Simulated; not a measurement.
# NaHF2: energy over the lattice constants a and c

Aim: map the energy of NaHF2 (R-3m, No. 166; 4 atoms in the cell) over two coordinates, and find its wells, ridges and stiffness.

Method: DFT PBE+D3(BJ), scalar-relativistic, plane waves, PAW.

16 further runs of the same task are left out: 16 set aside as unsound or not needed.

## Step 1: Starting point

It takes space group R-3m (No. 166, trigonal). The conventional cell has a = 3.477 Å, b = 3.477 Å, c = 13.816 Å, α = 90.00°, β = 90.00°, γ = 120.00°. Around Na (site symmetry -3m) lie 6 F at 2.32 Å. Around H (site symmetry -3m) lie 2 F at 1.14 Å. F (site symmetry 3m) has 1 H at 1.14 Å as nearest neighbours.

Structure file:

```cif
data_structure
_symmetry_space_group_name_H-M 'P 1'
_symmetry_Int_Tables_number 1
_cell_length_a 5.0239
_cell_length_b 5.0239
_cell_length_c 5.0239
_cell_angle_alpha 40.496
_cell_angle_beta 40.496
_cell_angle_gamma 40.496
_cell_volume 48.23
loop_
_atom_site_label
_atom_site_type_symbol
_atom_site_fract_x
_atom_site_fract_y
_atom_site_fract_z
_atom_site_occupancy
Na1 Na 0.00000 0.00000 0.00000 1
H1 H 0.50000 0.50000 0.50000 1
F1 F 0.41725 0.41725 0.41725 1
F2 F 0.58275 0.58275 0.58275 1
```

It is the result of an earlier relaxation at this level (volume 12.06 Å³/atom; gap on the mesh: 6.94 eV).

## Step 2: Setting up the map

The energy is mapped over the lattice constants a and c of the conventional cell.

The axes are (1) lattice constant a (and b): 7 values from 3.234 to 3.721 Å; (2) lattice constant c: 7 values from 10.83 to 16.80 Å.

Nothing else is relaxed (fractional coordinates fixed). Energies count from the relaxed crystal. Points are written as (first, second).

Below, 8 of the grid's runs; all are launched alike.

## Step 3: Grid point (3.234 Å, 10.83 Å)

input.yaml

```yaml
crystal:
  lattice:
    - [1.61695, 0.9335465178, 3.6105333333]
    - [-1.61695, 0.9335465178, 3.6105333333]
    - [0.0, -1.8670930355, 3.6105333333]
  atoms:
    - { symbol: Na, position: [0.0, 0.0, 0.0] }
    - { symbol: H, position: [0.5, 0.5, 0.5] }
    - { symbol: F, position: [0.4172472278, 0.4172472278, 0.4172472278] }
    - { symbol: F, position: [0.5827527722, 0.5827527722, 0.5827527722] }
basis:
  ecutwfc: 520.0
kpoints:
  mp_grid: { grid: [9, 9, 9] }
hamiltonian:
  xc: pbe
  dispersion: d3bj
scf:
  occupations: { method: gaussian, width: 0.05 }
output:
  forces: true
  stress: true
  eigenvalues: true
```

The run is started by

```
$ dft run input.yaml --threads 1 --pin off --max-ram 2048MiB --backend cpu --events-out ev --progress --plain --runs-dir out
```

The log of the run, shortened:

```text
Warning: RAYON_NUM_THREADS=1 ignored (pool sized by the plan → 1); use --threads N
[...]
Pseudopotentials: kind: paw
Pseudopotential: Na, paw, valence charge 9, recommended cutoff 420 eV (normal), Na.paw
Pseudopotential: H, paw, valence charge 1, recommended cutoff 420 eV (normal), H.paw
Pseudopotential: F, paw, valence charge 7, recommended cutoff 420 eV (normal), F.paw
Functional definition: PBE
[...]
Crystal: 4 atoms, lattice volume = 32.701 Å³
Basis set: ecut = 520 eV, 895 PW (Γ), exchange–correlation on 64×64×64 points (8 copies of the dense FFT grid, shifted against one another)
Bands: 16, of which v1, the nominal top of the filled ones, is band 12 counted from 1 (11 counted from 0)
Symmetry: 12 space group operations
Space group: R-3m (ITA 166), of the structure as read, at distance tolerance 3.2e-5 Å
k-points: 85 of 729
[...]
SCF iter   1: F=—  HF=-3118.986695 eV  |F-HF|=—  |Δ(HF+E_count)|=         —  Δρ=9.78e-3  dr2=2.84e-2  ethr=1.77e-3  ⟨swp⟩=5.9  Hψ=7557  notcnv=0
[...]
SCF iter   6: F=-3118.989069 eV  HF=-3118.989069 eV  |F-HF|=3.22e-9  |Δ(HF+E_count)|=   8.41e-8  Δρ=2.18e-5  dr2=6.31e-8  ethr=4.17e-10  ⟨swp⟩=4.6  Hψ=7176  notcnv=0
[...]
SCF converged after 6 iterations
Free energy (F): -3118.989069 eV
[...]
E sigma→0 (E₀):  -3118.989069 eV
Fermi energy:    5.980135 eV
[...]
--- Forces (eV/Å), atoms counted from 1 ---
  atom   1  Na     0.00000000     0.00000000    -0.00000000
  atom   2  H      0.00000000    -0.00000000     0.00000000
  atom   3  F      0.00000000    -0.00000000   -15.31357144
  atom   4  F      0.00000000     0.00000000    15.31357144
[...]
--- Stress (GPa, compression-positive) ---
       21.410413       0.000000       0.000000
        0.000000      21.410413       0.000000
       -0.000000       0.000000     168.573629
  P = ⅓ Tr σ = 70.4648 GPa (704.648 kbar)
--- Band table (eV; the first three rows and the last of 85) ---
  k-point 0: bands = ["-44.4610", "-22.2482", "-18.0409", "-16.3393", "-16.3393", "-15.9743", "-5.8112", "0.0627", "0.0627", "0.9589", "0.9589", "2.4416", "9.5186", "18.0553", "20.4511", "21.4868"]
[...]
```

Run time: 8.8 s. Hardware: 1 thread of Intel Xeon at 2.50GHz (Skylake/Cascade Lake), shared host; peak memory 0.37 GiB.

Energy on the map's scale: 956 meV/atom.

## Step 4: Point (3.721 Å, 14.81 Å)

Changes to input.yaml since step 3:

```diff
@@ -2,5 +2,5 @@
   lattice:
-    - [1.61695, 0.9335465178, 3.6105333333]
-    - [-1.61695, 0.9335465178, 3.6105333333]
-    - [0.0, -1.8670930355, 3.6105333333]
+    - [1.86035, 1.0740735733, 4.9368333333]
+    - [-1.86035, 1.0740735733, 4.9368333333]
+    - [0.0, -2.1481471466, 4.9368333333]
   atoms:
```

The run is started by

```
$ dft run input.yaml --threads 1 --pin off --max-ram 2048MiB --backend cpu --events-out ev --progress --plain --runs-dir out
```

The log of the run, shortened:

```text
[...]
SCF converged after 6 iterations
Free energy (F): -3122.531038 eV
[...]
E sigma→0 (E₀):  -3122.531038 eV
Fermi energy:    0.246221 eV
[...]
--- Forces (eV/Å), atoms counted from 1 ---
  atom   1  Na    -0.00000000     0.00000000     0.00000000
  atom   2  H     -0.00000000     0.00000000     0.00000000
  atom   3  F      0.00000000    -0.00000000     1.28671653
  atom   4  F      0.00000000     0.00000000    -1.28671653
[...]
--- Stress (GPa, compression-positive) ---
       -3.355529       0.000000       0.000000
        0.000000      -3.355529       0.000000
        0.000000       0.000000     -13.771705
  P = ⅓ Tr σ = -6.8276 GPa (-68.276 kbar)
--- Band table (eV; the first three rows and the last of 85) ---
  k-point 0: bands = ["-50.0451", "-22.7137", "-22.2238", "-21.9416", "-21.9416", "-21.6349", "-7.0460", "-3.2131", "-3.2131", "-3.1318", "-3.0044", "-3.0044", "3.3510", "9.2234", "10.1139", "12.0078"]
[...]
```

Wall time 10 s (1 thread of Intel Xeon at 2.50GHz (Skylake/Cascade Lake), shared host); peak memory 0.41 GiB.

That is 70 meV/atom from the zero.

## Step 5: Grid point (3.234 Å, 16.80 Å)

Changes to input.yaml since step 4:

```diff
@@ -2,5 +2,5 @@
   lattice:
-    - [1.86035, 1.0740735733, 4.9368333333]
-    - [-1.86035, 1.0740735733, 4.9368333333]
-    - [0.0, -2.1481471466, 4.9368333333]
+    - [1.61695, 0.9335465178, 5.6]
+    - [-1.61695, 0.9335465178, 5.6]
+    - [0.0, -1.8670930355, 5.6]
   atoms:
```

The run is started by

```
$ dft run input.yaml --threads 1 --pin off --max-ram 2048MiB --backend cpu --events-out ev --progress --plain --runs-dir out
```

The log of the run, shortened:

```text
Warning: RAYON_NUM_THREADS=1 ignored (pool sized by the plan → 1); use --threads N
[...]
Pseudopotentials: kind: paw
Pseudopotential: Na, paw, valence charge 9, recommended cutoff 420 eV (normal), Na.paw
Pseudopotential: H, paw, valence charge 1, recommended cutoff 420 eV (normal), H.paw
Pseudopotential: F, paw, valence charge 7, recommended cutoff 420 eV (normal), F.paw
Functional definition: PBE
[...]
Crystal: 4 atoms, lattice volume = 50.719 Å³
Basis set: ecut = 520 eV, 1335 PW (Γ), FFT grids on a1−a3, a2−a3, a3, exchange–correlation on 50×50×90 points (8 copies of the dense FFT grid, shifted against one another)
Bands: 16, of which v1, the nominal top of the filled ones, is band 12 counted from 1 (11 counted from 0)
Symmetry: 12 space group operations
Space group: R-3m (ITA 166), of the structure as read, at distance tolerance 3.7e-5 Å
k-points: 85 of 729
[...]
SCF iter   6: F=-3121.658833 eV  HF=-3121.658833 eV  |F-HF|=2.30e-8  |Δ(HF+E_count)|=   3.78e-7  Δρ=4.90e-6  dr2=5.99e-9  ethr=3.38e-10  ⟨swp⟩=2.2  Hψ=4846  notcnv=0
[...]
SCF converged after 6 iterations
Free energy (F): -3121.658833 eV
[...]
E sigma→0 (E₀):  -3121.658833 eV
Fermi energy:    0.908235 eV
[...]
--- Forces (eV/Å), atoms counted from 1 ---
  atom   1  Na    -0.00000000     0.00000000     0.00000000
  atom   2  H     -0.00000000     0.00000000    -0.00000000
  atom   3  F      0.00000000     0.00000000     2.38431658
  atom   4  F      0.00000000    -0.00000000    -2.38431658
[...]
--- Stress (GPa, compression-positive) ---
        1.993662       0.000000       0.000000
        0.000000       1.993662      -0.000000
        0.000000      -0.000000     -30.834203
  P = ⅓ Tr σ = -8.9490 GPa (-89.490 kbar)
--- Band table (eV; the first three rows and the last of 85) ---
  k-point 0: bands = ["-49.0140", "-21.5689", "-21.5363", "-20.9095", "-20.9095", "-20.4538", "-5.7819", "-2.6691", "-1.9731", "-1.9731", "-1.9324", "-1.9324", "3.6569", "8.9278", "10.1005", "11.9552"]
[...]
```

Run time: 9.3 s. Hardware: 1 thread of Intel Xeon at 2.50GHz (Skylake/Cascade Lake), shared host; peak memory 0.38 GiB.

On the map this point reads 288 meV/atom.

## Step 6: Grid point (3.640 Å, 16.80 Å)

Changes to input.yaml since step 5:

```diff
@@ -2,5 +2,5 @@
   lattice:
-    - [1.61695, 0.9335465178, 5.6]
-    - [-1.61695, 0.9335465178, 5.6]
-    - [0.0, -1.8670930355, 5.6]
+    - [1.8198, 1.0506620199, 5.6]
+    - [-1.8198, 1.0506620199, 5.6]
+    - [0.0, -2.1013240397, 5.6]
   atoms:
```

The run is started by

```
$ dft run input.yaml --threads 1 --pin off --max-ram 2048MiB --backend cpu --events-out ev --progress --plain --runs-dir out
```

The log of the run, shortened:

```text
Warning: RAYON_NUM_THREADS=1 ignored (pool sized by the plan → 1); use --threads N
[...]
Pseudopotentials: kind: paw
Pseudopotential: Na, paw, valence charge 9, recommended cutoff 420 eV (normal), Na.paw
Pseudopotential: H, paw, valence charge 1, recommended cutoff 420 eV (normal), H.paw
Pseudopotential: F, paw, valence charge 7, recommended cutoff 420 eV (normal), F.paw
Functional definition: PBE
[...]
Crystal: 4 atoms, lattice volume = 64.243 Å³
Basis set: ecut = 520 eV, 1701 PW (Γ), FFT grids on a1−a3, a2−a3, a3, exchange–correlation on 60×60×90 points (8 copies of the dense FFT grid, shifted against one another)
Bands: 16, of which v1, the nominal top of the filled ones, is band 12 counted from 1 (11 counted from 0)
Symmetry: 12 space group operations
Space group: R-3m (ITA 166), of the structure as read, at distance tolerance 4.0e-5 Å
k-points: 85 of 729
[...]
SCF iter   6: F=-3121.585352 eV  HF=-3121.585352 eV  |F-HF|=2.12e-8  |Δ(HF+E_count)|=   6.66e-7  Δρ=4.00e-6  dr2=4.56e-9  ethr=4.17e-10  ⟨swp⟩=5.1  Hψ=5498  notcnv=0
[...]
SCF converged after 6 iterations
Free energy (F): -3121.585352 eV
[...]
E sigma→0 (E₀):  -3121.585352 eV
Fermi energy:    -0.468011 eV
[...]
--- Forces (eV/Å), atoms counted from 1 ---
  atom   1  Na    -0.00000000     0.00000000     0.00000000
  atom   2  H     -0.00000000     0.00000000     0.00000000
  atom   3  F      0.00000000     0.00000000     2.24941069
  atom   4  F     -0.00000000    -0.00000000    -2.24941069
[...]
--- Stress (GPa, compression-positive) ---
       -2.715497       0.000000      -0.000000
        0.000000      -2.715497      -0.000000
        0.000000      -0.000000     -25.356722
  P = ⅓ Tr σ = -10.2626 GPa (-102.626 kbar)
--- Band table (eV; the first three rows and the last of 85) ---
  k-point 0: bands = ["-50.7405", "-22.7653", "-22.6463", "-22.6463", "-22.5450", "-22.0514", "-6.6431", "-3.7169", "-3.3313", "-3.3313", "-3.2511", "-3.2511", "2.2323", "7.2568", "7.9246", "9.7177"]
[...]
```

It took 9.7 s on 1 thread of Intel Xeon at 2.50GHz (Skylake/Cascade Lake), shared host; peak memory 0.41 GiB.

That is 307 meV/atom from the zero.

## Step 7: Grid point (3.315 Å, 16.80 Å)

Changes to input.yaml since step 6:

```diff
@@ -2,5 +2,5 @@
   lattice:
-    - [1.8198, 1.0506620199, 5.6]
-    - [-1.8198, 1.0506620199, 5.6]
-    - [0.0, -2.1013240397, 5.6]
+    - [1.65755, 0.9569869387, 5.6]
+    - [-1.65755, 0.9569869387, 5.6]
+    - [0.0, -1.9139738774, 5.6]
   atoms:
```

The run is started by

```
$ dft run input.yaml --threads 1 --pin off --max-ram 2048MiB --backend cpu --events-out ev --progress --plain --runs-dir out
```

The log of the run, shortened:

```text
[...]
SCF converged after 6 iterations
Free energy (F): -3121.678854 eV
[...]
E sigma→0 (E₀):  -3121.678854 eV
Fermi energy:    0.581742 eV
[...]
--- Forces (eV/Å), atoms counted from 1 ---
  atom   1  Na     0.00000000    -0.00000000     0.00000000
  atom   2  H     -0.00000000     0.00000000     0.00000000
  atom   3  F      0.00000000     0.00000000     2.33204738
  atom   4  F     -0.00000000    -0.00000000    -2.33204738
[...]
--- Stress (GPa, compression-positive) ---
        0.555025       0.000000       0.000000
        0.000000       0.555025      -0.000000
       -0.000000      -0.000000     -29.782810
  P = ⅓ Tr σ = -9.5576 GPa (-95.576 kbar)
--- Band table (eV; the first three rows and the last of 85) ---
  k-point 0: bands = ["-49.3875", "-21.8060", "-21.7762", "-21.2882", "-21.2882", "-20.8450", "-5.9868", "-2.9191", "-2.3049", "-2.3049", "-2.2559", "-2.2559", "3.3292", "8.5334", "9.5791", "11.4332"]
[...]
```

Wall time 8.7 s (1 thread of Intel Xeon at 2.50GHz (Skylake/Cascade Lake), shared host); peak memory 0.39 GiB.

Energy on the map's scale: 283 meV/atom.

(Part 1 of 2 ends here.)
